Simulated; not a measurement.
# Al2O3: N on a O site, part 2 of 4

Aim: put N on a O site into a supercell of Al2O3, relax it, and see where its spin, its levels and any extra charge sit.

DFT PBE, scalar-relativistic, plane waves, PAW.

## 3. Relaxing the defect cell

Atoms within 3.2 Å of the site are nudged at random by about 0.03 Å and given small starting moments, so that symmetry and spin can break.

Input file input.yaml:

```yaml
crystal:
  lattice:
    - [4.835558, 2.752169, 4.924533]
    - [4.835559, -2.752169, -4.924533]
    - [-4.835559, 8.256506, -4.924533]
  atoms:
    - { symbol: Al, position: [0.984547, 0.36596, 0.686816] }
    - { symbol: Al, position: [0.484547, 0.36596, 0.186816] }
    - { symbol: Al, position: [0.234547, 0.86596, 0.436816] }
    - { symbol: Al, position: [0.734547, 0.86596, 0.936816] }
    - { symbol: Al, position: [0.320855, 0.702268, 0.686816] }
    - { symbol: Al, position: [0.820855, 0.702268, 0.186816] }
    - { symbol: Al, position: [0.570855, 0.202268, 0.436816] }
    - { symbol: Al, position: [0.070855, 0.202268, 0.936816] }
    - { symbol: Al, position: [0.020031, 0.61596, 0.972298] }
    - { symbol: Al, position: [0.520031, 0.61596, 0.472298] }
    - { symbol: Al, position: [0.2777887299, 0.1194752077, 0.7254897345], spin: 0.5 }
    - { symbol: Al, position: [0.770031, 0.11596, 0.222298] }
    - { symbol: Al, position: [0.356339, 0.952268, 0.972298] }
    - { symbol: Al, position: [0.856339, 0.952268, 0.472298] }
    - { symbol: Al, position: [0.5999835853, 0.4499662786, 0.720397829], spin: 0.5 }
    - { symbol: Al, position: [0.106339, 0.452268, 0.222298] }
    - { symbol: "N", position: [0.4798405482, 0.256703575, 0.7386719555], spin: 0.5 }
    - { symbol: O, position: [0.981838, 0.255424, 0.237263] }
    - { symbol: O, position: [0.731838, 0.755424, 0.487263] }
    - { symbol: O, position: [0.231838, 0.755424, 0.987263] }
    - { symbol: O, position: [0.8694217144, 0.4887027989, 0.7962737414], spin: 0.5 }
    - { symbol: O, position: [0.365742, 0.485125, 0.293094] }
    - { symbol: O, position: [0.1159551879, 0.9858651924, 0.5410171152], spin: 0.5 }
    - { symbol: O, position: [0.615742, 0.985125, 0.043094] }
    - { symbol: O, position: [0.3020006218, 0.9308271622, 0.7890054627], spin: 0.5 }
    - { symbol: O, position: [0.807969, 0.927352, 0.293094] }
    - { symbol: O, position: [0.5646505774, 0.4307603817, 0.5466751618], spin: 0.5 }
    - { symbol: O, position: [0.057969, 0.427352, 0.043094] }
    - { symbol: O, position: [0.860792, 0.735125, 0.038145] }
    - { symbol: O, position: [0.360792, 0.735125, 0.538145] }
    - { symbol: O, position: [0.1078857693, 0.2324880136, 0.7845455485], spin: 0.5 }
    - { symbol: O, position: [0.610792, 0.235125, 0.288145] }
    - { symbol: O, position: [0.303019, 0.177352, 0.038145] }
    - { symbol: O, position: [0.803019, 0.177352, 0.538145] }
    - { symbol: O, position: [0.5532943315, 0.6739874143, 0.787826362], spin: 0.5 }
    - { symbol: O, position: [0.053019, 0.677352, 0.288145] }
    - { symbol: O, position: [0.887737, 0.005424, 0.893161] }
    - { symbol: O, position: [0.387737, 0.005424, 0.393161] }
    - { symbol: O, position: [0.137737, 0.505424, 0.643161] }
    - { symbol: O, position: [0.637737, 0.505424, 0.143161] }
magnetization:
  spin_polarized: true
basis:
  ecutwfc: 420
  fft_grid_basis: typed
kpoints:
  mp_grid: { grid: [2, 2, 2] }
hamiltonian:
  xc: pbe
  pseudopotentials: { kind: paw }
scf:
  occupations: { method: gaussian, width: 0.05 }
output:
  forces: true
  stress: false
  eigenvalues: false
  bader: false
  write_density: false
  volumetric_format: npy
  populations: true
relax:
  adjacent_minimum: "off"
  max_steps: 30
  f_tol: 0.05
```

Started as:

```
$ dft run input.yaml --threads 4 --pin off --max-ram 10240MiB --backend cpu --events-out ev --progress --plain --runs-dir out
```

Output:

```text
settings of this run that can trade accuracy for cost: output.eigenvalues: false. Do not mix this run's numbers with those of runs without the same settings; the input reference describes each key
Warning: RAYON_NUM_THREADS=4 ignored (pool sized by the plan → 4); use --threads N
Engine: dft, aarch64-unknown-linux-gnu
Pseudopotentials: kind: paw
Pseudopotential: Al, paw, valence charge 3, recommended cutoff 420 eV (normal), Al.paw
Pseudopotential: N, paw, valence charge 5, recommended cutoff 420 eV (normal), N.paw
Pseudopotential: O, paw, valence charge 6, recommended cutoff 420 eV (normal), O.paw
Functional definition: PBE
  parameter kappa = 0.804
  parameter beta = 0.06672455060314922
  exchange = pbe_x(kappa = kappa, mu = beta*pi^2/3)
  correlation = pbe_c(beta = beta)
Crystal: 40 atoms, lattice volume = 524.296 Å³
Basis set: ecut = 420 eV, 10237 PW (Γ), exchange–correlation on 100×100×144 points (8 copies of the dense FFT grid, shifted against one another)
Bands: 138, of which v1, the nominal top of the filled ones, is band 96 counted from 1 (95 counted from 0)
Symmetry: 1 space group operations
Space group: P1 (ITA 1), of the structure as read, at distance tolerance 8.1e-5 Å
Magnetic group: BNS 1.1 (UNI 1), of the structure as read, at distance tolerance 8.1e-5 Å
k-points: 8
Non-local potential: Al, projectors of the file, l = 0: 2, l = 1: 2, l = 2: 1
Non-local potential: N, projectors of the file, l = 0: 2, l = 1: 2, l = 2: 1
Non-local potential: O, projectors of the file, l = 0: 2, l = 1: 2, l = 2: 1
PAW form: soft (Blöchl's): semilocal exchange-correlation on the pseudo side does not see the compensation charge
PAW one-centre angular grid: Al, 110 points (default); XC on 64 Gauss nodes
PAW one-centre angular grid: N, 110 points (default); XC on 64 Gauss nodes
PAW one-centre angular grid: O, 110 points (default); XC on 64 Gauss nodes
Initial density: superposition of atomic densities (chi_scale 0.1, normalization cell, long waves kept (reshape's long-wave potential 0.31 eV rms))
Starting moments: Σ|m| = 4.5 μB on 9 of 40 sites
Initial wavefunctions: pseudopotential atomic-orbital guess
Functional: x = pbe(κ = 0.804, μ = 0.2195149727645171), c = pbe(β = 0.06672455060314922)
SCF iter   1: F=—  HF=-22115.432209 eV  |F-HF|=—  |Δ(HF+E_count)|=         —  Δρ=7.35e-2 (↑5.76e-2 ↓7.35e-2)  dr2=1.00e2  dr2_m=1.36e0  M=0.138 μB ∫|m|=0.595 μB  β_m=0.30  ethr=3.10e-3  ⟨swp⟩=6.0  Hψ=9486  notcnv=0  defer=162
preconditioner: auto → Kerker (q_TF=auto, 2.306 Å⁻¹)  [metal: Δε(μ)=0.003 eV  Ē_g=16.843 eV  σ=0.050 eV  W_gap=0.03  n_scr=110 (ndim 8)  ℏωp=22.4 eV  f_vac=0.029  D(μ)=18.40/eV (n_scr^D=132)]
spin=Collinear: Kerker preconditioning applied to the charge; magnetization (m = ρ↑ − ρ↓) channel mixes plain (no charge-response kernel on spin).
SCF iter   2: F=—  HF=-22096.279974 eV  |F-HF|=—  |Δ(HF+E_count)|=    1.92e1  Δρ=3.98e-2 (↑3.09e-2 ↓3.98e-2)  dr2=3.48e1  dr2_m=6.64e-1  M=0.392 μB ∫|m|=0.692 μB  β_m=0.30  ethr=3.10e-3  ⟨swp⟩=2.5  Hψ=4250  notcnv=0  defer=600
SCF iter   3: F=—  HF=-22089.292415 eV  |F-HF|=—  |Δ(HF+E_count)|=    6.99e0  Δρ=2.43e-2 (↑1.97e-2 ↓2.43e-2)  dr2=5.36e0  dr2_m=5.27e-1  M=1.000 μB ∫|m|=1.222 μB  β_m=0.30  ethr=3.10e-3  ⟨swp⟩=2.6  Hψ=3916  notcnv=0  defer=600
SCF iter   4: F=—  HF=-22088.937668 eV  |F-HF|=—  |Δ(HF+E_count)|=   3.55e-1  Δρ=1.84e-2 (↑1.43e-2 ↓1.84e-2)  dr2=3.01e0  dr2_m=3.34e-1  M=1.000 μB ∫|m|=1.184 μB  β_m=0.30  ethr=2.80e-3  ⟨swp⟩=1.1  Hψ=2572  notcnv=0  defer=600
SCF iter   5: F=—  HF=-22088.850121 eV  |F-HF|=—  |Δ(HF+E_count)|=   8.75e-2  Δρ=9.66e-3 (↑9.66e-3 ↓9.56e-3)  dr2=1.20e0  dr2_m=1.42e-1  M=1.000 μB ∫|m|=1.131 μB  β_m=0.30  ethr=1.57e-3  ⟨swp⟩=2.1  Hψ=2972  notcnv=0  defer=597
SCF iter   6: F=—  HF=-22088.816503 eV  |F-HF|=—  |Δ(HF+E_count)|=   3.36e-2  Δρ=7.05e-3 (↑7.05e-3 ↓6.87e-3)  dr2=4.99e-1  dr2_m=9.83e-2  M=1.000 μB ∫|m|=1.112 μB  β_m=0.30  ethr=6.31e-4  ⟨swp⟩=1.3  Hψ=2585  notcnv=0  defer=594
SCF iter   7: F=—  HF=-22088.879496 eV  |F-HF|=—  |Δ(HF+E_count)|=   6.30e-2  Δρ=6.32e-3 (↑4.62e-3 ↓6.32e-3)  dr2=1.81e-1  dr2_m=1.08e-1  M=1.000 μB ∫|m|=1.102 μB  β_m=0.30  ethr=2.61e-4  ⟨swp⟩=2.0  Hψ=2829  notcnv=0  defer=594
SCF iter   8: F=—  HF=-22088.955797 eV  |F-HF|=—  |Δ(HF+E_count)|=   7.63e-2  Δρ=8.07e-3 (↑2.98e-3 ↓8.07e-3)  dr2=1.96e-1  dr2_m=1.03e-1  M=1.000 μB ∫|m|=1.106 μB  β_m=0.30  ethr=9.47e-5  ⟨swp⟩=2.0  Hψ=3208  notcnv=0  defer=594
Mixer restart at iter 8: flushing history
spin-set hold released at iteration 8 (site moments contracting): the magnetisation degrees of freedom join the quasi-Newton model from the next iteration; the mixer history was flushed
SCF iter   9: F=—  HF=-22088.998284 eV  |F-HF|=—  |Δ(HF+E_count)|=   4.25e-2  Δρ=6.04e-3 (↑2.32e-3 ↓6.04e-3)  dr2=1.33e-1  dr2_m=6.02e-2  M=1.000 μB ∫|m|=1.096 μB  β_m=0.65  ethr=9.47e-5  ⟨swp⟩=2.0  Hψ=2714  notcnv=0  defer=594
preconditioner: auto → Resta (q_TF=auto, 2.306 Å⁻¹)  ε∞=3.1  [insulator: Δε(μ)=0.272 eV  Ē_g=15.583 eV  σ=0.050 eV  W_gap=1.00  n_scr=110 (ndim 8)  ℏωp=22.4 eV  f_vac=0.104  D(μ)=0.00/eV (n_scr^D=0)  ε∞_Penn≈3.1]
spin=Collinear: Resta preconditioning applied to the charge; magnetization (m = ρ↑ − ρ↓) channel mixes plain (no charge-response kernel on spin).
SCF iter  10: F=—  HF=-22089.069921 eV  |F-HF|=—  |Δ(HF+E_count)|=   7.16e-2  Δρ=6.76e-4 (↑6.55e-4 ↓6.76e-4)  dr2=1.45e-2  dr2_m=1.46e-4  M=1.000 μB ∫|m|=1.071 μB  β_m=0.72  ethr=6.96e-5  ⟨swp⟩=3.0  Hψ=2910  notcnv=0  defer=594
SCF iter  11: F=—  HF=-22089.071936 eV  |F-HF|=—  |Δ(HF+E_count)|=   2.01e-3  Δρ=5.02e-4 (↑4.39e-4 ↓5.02e-4)  dr2=4.68e-3  dr2_m=7.37e-5  M=1.000 μB ∫|m|=1.068 μB  β_m=0.74  ethr=7.58e-6  ⟨swp⟩=2.0  Hψ=3616  notcnv=0  defer=594
SCF iter  12: F=—  HF=-22089.072767 eV  |F-HF|=—  |Δ(HF+E_count)|=   8.31e-4  Δρ=1.91e-4 (↑1.15e-4 ↓1.91e-4)  dr2=3.54e-4  dr2_m=3.19e-5  M=1.000 μB ∫|m|=1.067 μB  β_m=0.86  ethr=2.45e-6  ⟨swp⟩=2.0  Hψ=2877  notcnv=0  defer=594
SCF iter  13: F=—  HF=-22089.073005 eV  |F-HF|=—  |Δ(HF+E_count)|=   2.38e-4  Δρ=1.51e-4 (↑9.70e-5 ↓1.51e-4)  dr2=1.80e-4  dr2_m=2.46e-5  M=1.000 μB ∫|m|=1.067 μB  β_m=0.80  ethr=1.85e-7  ⟨swp⟩=2.0  Hψ=2886  notcnv=0  defer=594
SCF iter  14: F=—  HF=-22089.073027 eV  |F-HF|=—  |Δ(HF+E_count)|=   2.21e-5  Δρ=1.22e-4 (↑2.24e-5 ↓1.22e-4)  dr2=4.09e-5  dr2_m=2.06e-5  M=1.000 μB ∫|m|=1.067 μB  β_m=0.90  ethr=3.27e-8  ⟨swp⟩=2.0  Hψ=6814  notcnv=0
SCF iter  15: F=—  HF=-22089.073068 eV  |F-HF|=—  |Δ(HF+E_count)|=   4.09e-5  Δρ=1.01e-4 (↑2.17e-5 ↓1.01e-4)  dr2=2.75e-5  dr2_m=1.44e-5  M=1.000 μB ∫|m|=1.067 μB  β_m=0.95  ethr=2.14e-8  ⟨swp⟩=3.5  Hψ=5570  notcnv=0
SCF iter  16: F=—  HF=-22089.073105 eV  |F-HF|=—  |Δ(HF+E_count)|=   3.74e-5  Δρ=8.84e-5 (↑3.14e-5 ↓8.84e-5)  dr2=3.19e-5  dr2_m=9.87e-6  M=1.000 μB ∫|m|=1.067 μB  β_m=0.27  ethr=1.44e-8  ⟨swp⟩=3.9  Hψ=5662  notcnv=0
SCF iter  17: F=—  HF=-22089.073125 eV  |F-HF|=—  |Δ(HF+E_count)|=   1.96e-5  Δρ=6.32e-5 (↑1.20e-5 ↓6.32e-5)  dr2=1.01e-5  dr2_m=5.93e-6  M=1.000 μB ∫|m|=1.067 μB  β_m=0.52  ethr=1.44e-8  ⟨swp⟩=3.5  Hψ=5598  notcnv=0
SCF iter  18: F=-22089.073161 eV  HF=-22089.073160 eV  |F-HF|=7.36e-7  |Δ(HF+E_count)|=   3.51e-5  Δρ=2.71e-5 (↑8.76e-6 ↓2.71e-5)  dr2=2.60e-6  dr2_m=1.04e-6  M=1.000 μB ∫|m|=1.067 μB  ethr=5.29e-9  ⟨swp⟩=4.0  Hψ=5574  notcnv=0
SCF 1 converged in 18 iterations: F = -22089.073161 eV  dr2 = 2.60e-6
relax step   1: F+E_penalty+E_count = -22089.07316063 eV  Δ(F+E_penalty+E_count) = +0.000e0 eV  max|allowed force component| = 4.776e0 eV/Å  Δτ_max = 0.0000 Å  (18 SCF iters, dr2 threshold 6.25e-5 eV, accepted)
[... 17 lines left out ...]
relax step   2: F+E_penalty+E_count = -22089.56654578 eV  Δ(F+E_penalty+E_count) = -4.934e-1 eV  max|allowed force component| = 2.387e0 eV/Å  Δτ_max = 0.0566 Å  (9 SCF iters, dr2 threshold 1.00e-4 eV, accepted)
[... 13 lines left out ...]
relax step   3: F+E_penalty+E_count = -22089.90501467 eV  Δ(F+E_penalty+E_count) = -3.385e-1 eV  max|allowed force component| = 4.659e-1 eV/Å  Δτ_max = 0.2000 Å  (8 SCF iters, dr2 threshold 1.00e-4 eV, accepted)
[... 13 lines left out ...]
relax step   4: F+E_penalty+E_count = -22089.94452683 eV  Δ(F+E_penalty+E_count) = -3.951e-2 eV  max|allowed force component| = 9.043e-2 eV/Å  Δτ_max = 0.0698 Å  (8 SCF iters, dr2 threshold 1.36e-5 eV, accepted)
[... 13 lines left out ...]
relax step   5: F+E_penalty+E_count = -22089.94834567 eV  Δ(F+E_penalty+E_count) = -3.819e-3 eV  max|allowed force component| = 3.218e-2 eV/Å  Δτ_max = 0.0520 Å  (10 SCF iters, accepted)
SCF converged after 10 iterations
Magnetization: 1.0000 μB (96.0000 up, 95.0000 down)
Absolute magnetization: 1.0757 μB (∫|ρ↑−ρ↓|, with the PAW one-centre terms)
Spin contamination: 0.0030 ħ² per cell (⟨S²⟩ above its minimum at these occupations)
Per-site moments (μB) at R_I (Å): [(9.95249788941196e-6, 0.696090965821992), (4.931491244365584e-6, 0.6976720839170437), (-0.00012015100687718958, 0.6972361756508244), (-2.0803863299189504e-5, 0.6952933945141051), (1.002829660482433e-5, 0.6960753951953175), (4.9335960306021895e-6, 0.6976597265870765), (-0.00011999382750660576, 0.6972423848539341), (-2.084530445361883e-5, 0.6952938607578991), (-2.1909605540322447e-5, 0.695742146122909), (0.00024482957503269633, 0.6951533897679916), (-4.977770792494896e-5, 0.7393106542118154), (2.741067317878705e-6, 0.696572286163678), (-2.1887622019647753e-5, 0.6957525128362381), (0.00024508693211596443, 0.6951486058667767), (-4.93608329241542e-5, 0.7392821260771486), (2.7414774796503892e-6, 0.6965714802793723), (0.558531362151082, 0.7394583664187332), (-1.327225222922727e-5, 0.6965714802793723), (0.0014536174345570981, 0.6951486058667767), (0.00047296022539787416, 0.695742146122909), (0.007022533443152137, 0.7397073435380723), (0.000159131738128151, 0.7382891640752229), (0.016001190597633993, 0.7377722025712186), (0.00021380580300199572, 0.7380576706567485), (0.007002434303285849, 0.7396753642085885), (0.00015918584172521655, 0.738288151100264), (0.015986347070919605, 0.7377848276087067), (0.00021402177192085813, 0.738047593818391), (0.00019947431385802648, 0.7391311512205712), (-0.0003548694270050334, 0.7368646533837586), (-0.0007223417513425605, 0.7393106542118154), (7.353575753302503e-5, 0.7385212794842789), (0.00019928680010836014, 0.7391134026999209), (-0.00035530621406549005, 0.7368734846132624), (-0.0007215995763432933, 0.7392821260771486), (7.369944213021609e-5, 0.7385462521266123), (0.0030444587261043293, 0.6952933945141051), (0.010821919060911483, 0.6972361756508244), (0.005117496948095958, 0.6960753951953175), (0.0015067097919953417, 0.6976597265870765)]
Free energy (F): -22089.948346 eV
Harris-Foulkes:  -22089.948346 eV  (|F-HF|=8.87e-9)
Internal energy: -22089.948346 eV  (E = F + TS)
E sigma→0 (E₀):  -22089.948346 eV
Fermi energy:    4.328102 eV
--- Per-component energies (eV) ---
  E_band       = -677.861226
  E_kinetic    = 4631.903919
  E_local      = -11537.320180  (includes V_loc(G=0)·N_el)
  E_nonlocal   = 1311.714548
  E_hartree    = 4285.899166
  E_xc         = -2415.939224
  E_vxc        = -2733.680350  (∫ρ·V_xc dr)
  E_paw        = -11262.338724  (= ΣΔE_a)
  E_vpaw       = -922.337395  (= ΣTr[D̂ρ^β])
  E_aug_tail   = 0.058302  (compensation charges beyond the density's cutoff)
  E_ewald      = -7103.926151
  E_smearing   = -0.000000  (= −TS)
  E_closure    = -0.000000  (closes the sum)
  Σ components = -22089.948346   (vs F -22089.948346, Δ=0.00e0)
--- Forces (eV/Å), atoms counted from 1 ---
  atom   1  Al    -0.00216034    -0.01470200     0.00741244
  atom   2  Al     0.00136252     0.01042087    -0.00392538
  atom   3  Al     0.01349590     0.00736794    -0.01053379
  atom   4  Al    -0.00353248     0.00450048    -0.00702809
  atom   5  Al     0.00600110    -0.01221846     0.01085875
  atom   6  Al     0.00103230     0.01014636    -0.00380890
  atom   7  Al    -0.01513141     0.00841236    -0.01287896
  atom   8  Al     0.00087171     0.00651432    -0.00664368
  atom   9  Al    -0.00967482     0.01705991    -0.00841765
  atom  10  Al     0.00273949     0.00336350     0.01667099
  atom  11  Al     0.00536986    -0.03217618     0.00369900
  atom  12  Al     0.00013461     0.00978166    -0.00222509
  atom  13  Al     0.00964386     0.01813191    -0.00496312
  atom  14  Al    -0.00345644     0.00109190     0.01740442
  atom  15  Al    -0.00461198    -0.02728968     0.00061591
  atom  16  Al    -0.00034972     0.01065240    -0.00491586
  atom  17  N     -0.00251638     0.00638254    -0.02414455
  atom  18  O     -0.00021597     0.00183398    -0.00227664
  atom  19  O     -0.00048492     0.00482354    -0.00534130
  atom  20  O      0.00092924    -0.00766698     0.00186232
  atom  21  O     -0.01308764    -0.00896605     0.00310208
  atom  22  O     -0.00194889    -0.00779644     0.00140293
  atom  23  O     -0.00001783     0.01105815    -0.00131815
  atom  24  O     -0.00352240    -0.01363758     0.00054212
  atom  25  O      0.01121275    -0.00884627     0.00050615
  atom  26  O      0.00246417    -0.00629293    -0.00059390
  atom  27  O      0.00053894     0.00942817     0.00047042
  atom  28  O      0.00287803    -0.01301945     0.00199802
  atom  29  O     -0.00381851    -0.00623631     0.00673449
  atom  30  O     -0.00918742     0.01136580    -0.01341627
  atom  31  O      0.02714254     0.01266001     0.01014581
  atom  32  O      0.00093899     0.00095761     0.00132565
  atom  33  O      0.00534033    -0.00576153     0.00639185
  atom  34  O      0.00986383     0.01234701    -0.01139077
  atom  35  O     -0.02625484     0.01197139     0.00896014
  atom  36  O     -0.00168336     0.00022032     0.00211125
  atom  37  O      0.00054089    -0.00966059     0.00351716
  atom  38  O      0.00055422    -0.01948568     0.01868485
  atom  39  O     -0.00025341     0.00807059    -0.00111412
  atom  40  O     -0.00107897    -0.00476288     0.00050606
  max |Σ_I F_I| component: 6.75e-5 eV/Å
--- Relaxed structure (5 steps of the walk, 5 accepted, 0 SCFs on fresh bases) ---
  F+E_penalty+E_count = -22089.94834567 eV   max|allowed force component| = 3.218e-2 eV/Å
  atoms:
    - { symbol: Al, position: [0.9861563666392924, 0.36713920537878364, 0.6862839295595047] }
    - { symbol: Al, position: [0.4845443000722313, 0.3689786270664865, 0.18629886436307297] }
    - { symbol: Al, position: [0.23475085162182924, 0.8709067037309259, 0.43750357979700827] }
    - { symbol: Al, position: [0.7352591051667263, 0.8694335260906447, 0.9373733223355636] }
    - { symbol: Al, position: [0.3193312676279709, 0.7003481693005763, 0.6862821122515463] }
    - { symbol: Al, position: [0.8175630210138556, 0.7019789696636112, 0.18632008427427532] }
    - { symbol: Al, position: [0.5668333852521156, 0.2029801577394103, 0.4374608394734184] }
    - { symbol: Al, position: [0.06813488946155677, 0.2023503840837252, 0.9373679436323192] }
    - { symbol: Al, position: [0.025306292955672605, 0.6207361408020409, 0.9765851152701064] }
    - { symbol: Al, position: [0.5200156533079376, 0.6201665238016818, 0.47237946228100236] }
    - { symbol: Al, position: [0.2668032939972067, 0.11029991090095301, 0.7233414541801673] }
    - { symbol: Al, position: [0.7717776455989129, 0.11998507406244438, 0.22471242354683027] }
    - { symbol: Al, position: [0.3560879200650407, 0.9515234414897605, 0.9766049237284324] }
    - { symbol: Al, position: [0.8525123108272699, 0.9526365746858981, 0.47240718475911037] }
    - { symbol: Al, position: [0.6132733439926525, 0.4567984453290349, 0.7232636695514036] }
    - { symbol: Al, position: [0.10497062844051938, 0.4531932098012508, 0.2247074561171163] }
    - { symbol: N, position: [0.49293337259450004, 0.2243314093090017, 0.7169686580603675] }
    - { symbol: O, position: [0.9897804521553241, 0.25261449865043395, 0.24213830092443783] }
    - { symbol: O, position: [0.7375067392117721, 0.7519740900258605, 0.4892145141694534] }
    - { symbol: O, position: [0.245864624853055, 0.7533479973096368, 0.9989849365422501] }
    - { symbol: O, position: [0.8745377158241857, 0.49723973856479003, 0.7949766825965522] }
    - { symbol: O, position: [0.36646898557968066, 0.49212887760649393, 0.2921669484796857] }
    - { symbol: O, position: [0.11260218871223232, 0.9885508548248638, 0.5425492039429932] }
    - { symbol: O, position: [0.6180941228168173, 0.9931482893372965, 0.043653863968673184] }
    - { symbol: O, position: [0.298060459368229, 0.9207067631341335, 0.7950003963114207] }
    - { symbol: O, position: [0.8003078810313444, 0.9259450448821294, 0.2921769380079036] }
    - { symbol: O, position: [0.5542304311557331, 0.43019015891943574, 0.5424975040564269] }
    - { symbol: O, position: [0.05071287401078681, 0.42580128183059196, 0.04364450379498316] }
    - { symbol: O, position: [0.8640019188358429, 0.740930812772904, 0.04040465725396572] }
    - { symbol: O, position: [0.3610786468318439, 0.7391883009535043, 0.5389986075366106] }
    - { symbol: O, position: [0.11244837758766627, 0.2382528045327964, 0.7902932358439007] }
    - { symbol: O, position: [0.6129715532128636, 0.2414921077944016, 0.2904911471768561] }
    - { symbol: O, position: [0.29966471318183047, 0.17662183330768313, 0.040398417058822744] }
    - { symbol: O, position: [0.8000198034698, 0.17815632645402008, 0.5389955288559065] }
    - { symbol: O, position: [0.5522573845182072, 0.678059417601352, 0.7902804557128459] }
    - { symbol: O, position: [0.049257891335544646, 0.6777822322853637, 0.29052597977823574] }
    - { symbol: O, position: [0.8857419514426397, 0.0013240269306522324, 0.8868476412178672] }
    - { symbol: O, position: [0.3813695181235224, 0.002454372197680871, 0.3835862928020255] }
    - { symbol: O, position: [0.13887627401771405, 0.49748181707722877, 0.6361483414228946] }
    - { symbol: O, position: [0.6347479097880744, 0.49954690417051834, 0.13406278996404447] }
--- Löwdin populations: 40 sites ---
  site symbol       q [e]    m [muB]
     0     Al      1.6030    -0.0005
     1     Al      1.6062    -0.0001
     2     Al      1.6071    -0.0024
     3     Al      1.6075    -0.0004
     4     Al      1.6030    -0.0005
     5     Al      1.6062    -0.0001
     6     Al      1.6071    -0.0024
     7     Al      1.6075    -0.0004
     8     Al      1.6067    -0.0003
     9     Al      1.6061    -0.0000
    10     Al      1.6827     0.0045
    11     Al      1.6060    -0.0000
    12     Al      1.6067    -0.0003
    13     Al      1.6062    -0.0000
    14     Al      1.6827     0.0045
    15     Al      1.6060     0.0000
    16      N      5.7407     0.9141
    17      O      6.8776    -0.0000
    18      O      6.8785     0.0019
    19      O      6.8781     0.0006
    20      O      6.8520     0.0083
    21      O      6.8561     0.0002
    22      O      6.8512     0.0186
    23      O      6.8560     0.0002
    24      O      6.8521     0.0083
    25      O      6.8561     0.0002
    26      O      6.8512     0.0186
    27      O      6.8560     0.0002
    28      O      6.8565     0.0002
    29      O      6.8555    -0.0004
    30      O      6.8555    -0.0008
    31      O      6.8551     0.0001
    32      O      6.8565     0.0002
    33      O      6.8555    -0.0004
    34      O      6.8555    -0.0008
    35      O      6.8550     0.0001
    36      O      6.8784     0.0037
    37      O      6.8733     0.0136
    38      O      6.8772     0.0063
    39      O      6.8785     0.0017
  spilling = 0.008332 (of n_electrons = 191.000000)
settings of this run that can trade accuracy for cost: output.eigenvalues: false. Do not mix this run's numbers with those of runs without the same settings; the input reference describes each key
```

It took 3.2 min on 4 threads of Arm Neoverse N1, shared host; peak memory 2.1 GiB.

```tsv
step	energy from step 1 (eV)	largest force component (eV/Å)
1	0.000	4.776
2	-0.493	2.387
3	-0.832	0.466
4	-0.871	0.090
5	-0.875	0.032
```

[end of part 2 of 4]
